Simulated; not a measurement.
Crystal: InAg.

```
In Ag
1.0
     3.46479    0.00000    0.00000
     0.00000    3.46479    0.00000
     0.00000    0.00000    3.46479
In Ag
1 1
Direct
  0.50000 0.50000 0.50000
  0.00000 0.00000 0.00000
```

The cell comes from a database or a generator and needn't be the stable form of this composition.

* Program: an electronic-structure code
* Task: relaxation of cell and atoms
* Functional: HSEsol
* Potentials or basis: built-in PAW
* Cutoff: 420 eV (not typed: the program's choice for these potentials)
* k mesh: 4 × 4 × 4
* Occupations: fermi-dirac, width 0.05 eV
* Spin: no spin polarisation

At the start: volume 20.80 Å³/atom.

Q: Where does the relaxation end?

A: It ends after 5 steps and the volume is 19.80 Å³/atom (-4.8 %); space group Pm-3m (No. 221, to 0.05 Å).

The path:
```tsv
step	energy change (eV)	largest force (eV/Å)	volume (Å³)
1	0.0000	0.0000	41.59
2	-0.0146	0.0000	38.35
3	-0.0248	0.0000	39.73
4	-0.0250	0.0000	39.60
5	-0.0240	0.0000	39.60
```

Final structure:
```
In Ag
1.0
     3.40841    0.00000    0.00000
     0.00000    3.40841    0.00000
     0.00000    0.00000    3.40841
In Ag
1 1
Direct
  0.50000 0.50000 0.50000
  0.00000 0.00000 0.00000
```

Caveat: the k mesh is coarse (spacing up to 0.45 Å⁻¹), so the values aren't converged, least of all with exact exchange; the plane-wave basis is chosen anew once the cell has moved, so the energies of steps on either side of that aren't comparable; the PAW data sets come from PBE, with cores solved anew for the run's functional, which leaves a small shift of forces and pressure.

Cost: a run of the HSEsol cell relaxation behind this (2 atoms in its input) took 71 s on 2 threads of Arm Neoverse N1, with a peak memory of 0.76 GiB. Command: `dft run input.yaml --threads 2 --pin off --max-ram 5632MiB --backend cpu --events-out ev --progress --plain --runs-dir out`. The host was shared with other jobs. The program was a development build.
